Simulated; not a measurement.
# H9NSi2Sn: one molecule under many settings, part 2 of 2

Gaussian basis; the settings change from run to run. The steps go on from the part before.

### Step 8. CAM-B3LYP/def2-TZVPP

This run has atoms shaken by 0.15 Å, finite nuclei, D3(BJ) with three-body dispersion.

in.yaml

```yaml
crystal:
  periodic: [false, false, false]
  atoms:
    - {symbol: Si, position_ang: [-1.047098, 1.037877, -1.017896]}
    - {symbol: N, position_ang: [0.410585, 0.033958, 0.143481]}
    - {symbol: Si, position_ang: [0.898457, 0.791893, 1.357554]}
    - {symbol: Sn, position_ang: [-0.380569, -2.277726, -0.150251]}
    - {symbol: H, position_ang: [-1.041824, 0.544284, -2.497032]}
    - {symbol: H, position_ang: [-2.329578, 1.381203, -0.223991]}
    - {symbol: H, position_ang: [-0.180117, 2.683168, -1.177263]}
    - {symbol: H, position_ang: [0.497240, 0.734421, 2.613561]}
    - {symbol: H, position_ang: [2.089595, -0.289685, 1.396736]}
    - {symbol: H, position_ang: [1.430781, 2.067854, 1.160618]}
    - {symbol: H, position_ang: [-0.548043, -2.053988, -2.161936]}
    - {symbol: H, position_ang: [-1.303267, -2.653624, 0.737588]}
    - {symbol: H, position_ang: [1.184296, -2.730248, 0.157977]}
basis:
  gaussian: {orbitals: def2-TZVPP, nuclear_model: gaussian}
hamiltonian: {xc: {name: CAM-B3LYP}, dispersion: d3bjatm}
```

The run is started by

```
> dft run in.yaml --threads 4 --pin off --events-out ev --progress --plain --max-ram 10444MiB
```

What it wrote:

```text
Functional definition: CAM-B3LYP
  name "CAM-B3LYP"
  cite "Yanai, Tew & Handy, Chem. Phys. Lett. 393, 51 (2004) doi:10.1016/j.cplett.2004.06.011"
  cite "Iikura, Tsuneda, Yanai & Hirao, J. Chem. Phys. 115, 3540 (2001) doi:10.1063/1.1383587"
  cite "Becke, Phys. Rev. A 38, 3098 (1988) doi:10.1103/PhysRevA.38.3098"
  cite "Lee, Yang & Parr, Phys. Rev. B 37, 785 (1988) doi:10.1103/PhysRevB.37.785"
  cite "Vosko, Wilk & Nusair, Can. J. Phys. 58, 1200 (1980) doi:10.1139/p80-159"
  parameter alpha = 0.19
  parameter beta = 0.46
  parameter omega = 0.33/bohr
  parameter ac = 0.81
  # Exact exchange under (alpha + beta erf(omega r))/r, Becke's under what is left of 1/r.
  exchange = (1 - alpha - beta)*b88_x + beta*b88_x_sr(omega) + alpha*exact_x + beta*exact_x_lr(omega)
  correlation = (1 - ac)*vwn5_c + ac*lyp_c
1700 factors; their error is unknown
438 factors; integrals over basis functions are off by at most 1.8e-5 eV
mean field evaluation 1: about -23205.5446 eV, gradient 7.2e1 eV
mean field evaluation 2: about -23116.6510 eV, gradient 1.6e2 eV
mean field evaluation 4: about -23216.2652 eV, gradient 1.2e1 eV
mean field evaluation 8: about -23216.6033 eV, gradient 1.8e-1 eV
mean field evaluation 16: about -23216.6732 eV, gradient 6.4e-4 eV
mean field -23216.67316600 eV, -853.1970020244 hartree, gradient 6.7e-5 eV, S^2 0.000000; 0 other end points of the search recorded, 0 dependent functions left out
reference -23216.67333732 eV, -853.1970083201 hartree; 33, 33 occupied and 258, 258 virtual orbitals, 1700 factors
Total energy: -23217.01237788 eV, -853.2094678310 hartree
```

Run time: 5.5 s. Hardware: 4 threads of Arm Neoverse V1, shared host; peak memory 0.85 GiB.

### Step 9. revPBE/def2-TZVPP

This run has finite nuclei.

in.yaml

```yaml
crystal:
  periodic: [false, false, false]
  atoms:
    - {symbol: Si, position_ang: [-0.891994, 1.217087, -0.942865]}
    - {symbol: N, position_ang: [0.077266, 0.111541, -0.037660]}
    - {symbol: Si, position_ang: [1.090608, 0.646823, 1.253740]}
    - {symbol: Sn, position_ang: [-0.184052, -1.901576, -0.324201]}
    - {symbol: H, position_ang: [-1.131683, 0.660001, -2.302598]}
    - {symbol: H, position_ang: [-2.227664, 1.462563, -0.325778]}
    - {symbol: H, position_ang: [-0.191449, 2.524826, -1.048646]}
    - {symbol: H, position_ang: [0.377202, 0.725658, 2.561373]}
    - {symbol: H, position_ang: [2.215521, -0.313607, 1.423707]}
    - {symbol: H, position_ang: [1.623911, 2.000132, 0.943514]}
    - {symbol: H, position_ang: [-0.581082, -2.093887, -1.968020]}
    - {symbol: H, position_ang: [-1.450463, -2.442564, 0.684964]}
    - {symbol: H, position_ang: [1.294480, -2.631598, 0.097270]}
basis:
  gaussian: {orbitals: def2-TZVPP, nuclear_model: gaussian}
hamiltonian: {xc: {name: revPBE}}
```

The command is unchanged.

What it wrote:

```text
Functional definition: revPBE
  name "revPBE"
  cite "Zhang & Yang, Phys. Rev. Lett. 80, 890 (1998) doi:10.1103/PhysRevLett.80.890"
  cite "Perdew, Burke & Ernzerhof, Phys. Rev. Lett. 77, 3865 (1996) doi:10.1103/PhysRevLett.77.3865"
  parameter kappa = 1.245
  parameter beta = 0.06672455060314922
  exchange = pbe_x(kappa = kappa, mu = beta*pi^2/3)
  correlation = pbe_c(beta = beta)
1650 factors; their error is unknown
mean field evaluation 1: about -23210.7360 eV, gradient 7.6e1 eV
mean field evaluation 2: about -23118.2150 eV, gradient 1.7e2 eV
mean field evaluation 4: about -23221.8644 eV, gradient 1.4e1 eV
mean field evaluation 8: about -23222.2241 eV, gradient 3.3e-1 eV
mean field evaluation 16: about -23222.1864 eV, gradient 2.1e-4 eV
mean field -23222.18643388 eV, -853.3996108817 hartree, gradient 6.3e-5 eV, S^2 0.000000; 0 other end points of the search recorded, 0 dependent functions left out
reference -23222.18650767 eV, -853.3996135936 hartree; 33, 33 occupied and 258, 258 virtual orbitals, 1650 factors
Total energy: -23222.18650767 eV, -853.3996135936 hartree
```

Run time: 3.1 s. Hardware: 4 threads of Arm Neoverse V1, shared host; peak memory 0.45 GiB.

### Step 10. All runs side by side

```
               level  charge  multiplicity               geometry  functions  energy (eV)   time
   r2SCAN0/def2-SVPD       0             1                relaxed        172   -23216.300   22 s
 PBE-QIDH/def2-TZVPP       0             1                relaxed        291   -23206.617   46 s
rPW86-PBE/def2-TZVPD       0             1                relaxed        260   -23250.752  4.4 s
   B97M-V/def2-mTZVP       0             1  relaxed, point charge        126   -23220.177    8 s
r2SCANh/x2c-TZVPPall       0             1                 scaled        301  -185497.951   11 s
    PBE0/def2-mTZVPP       0             1                relaxed        159   -23216.253  5.5 s
CAM-B3LYP/def2-TZVPP       0             1                 shaken        291   -23217.012  5.5 s
   revPBE/def2-TZVPP       0             1                relaxed        291   -23222.187  3.1 s
```

### Step 11. What came out

The summary covers parts 1 to 2.

| quantity | value |
| --- | --- |
| runs | 8 |
| quickest | revPBE/def2-TZVPP, 3.1 s |
| slowest | PBE-QIDH/def2-TZVPP, 46 s |
| spread of total energies, same state and geometry | 44.1 eV |
| dipole, same state and geometry | 1.30 to 1.43 D |

What this shows: PBE-QIDH/def2-TZVPP took 15 times as long as revPBE/def2-TZVPP. The jobs differ in tasks and options as well as level. At the PBE0-D4/def2-TZVP geometry and in the same state, runs without warnings or point charges leave forces up to 0.36 eV/Å (r2SCAN0/def2-SVPD), against 2.7 eV/Å where the atoms were moved. At that geometry and state the dipole changes by 10 % between the lowest and highest value.
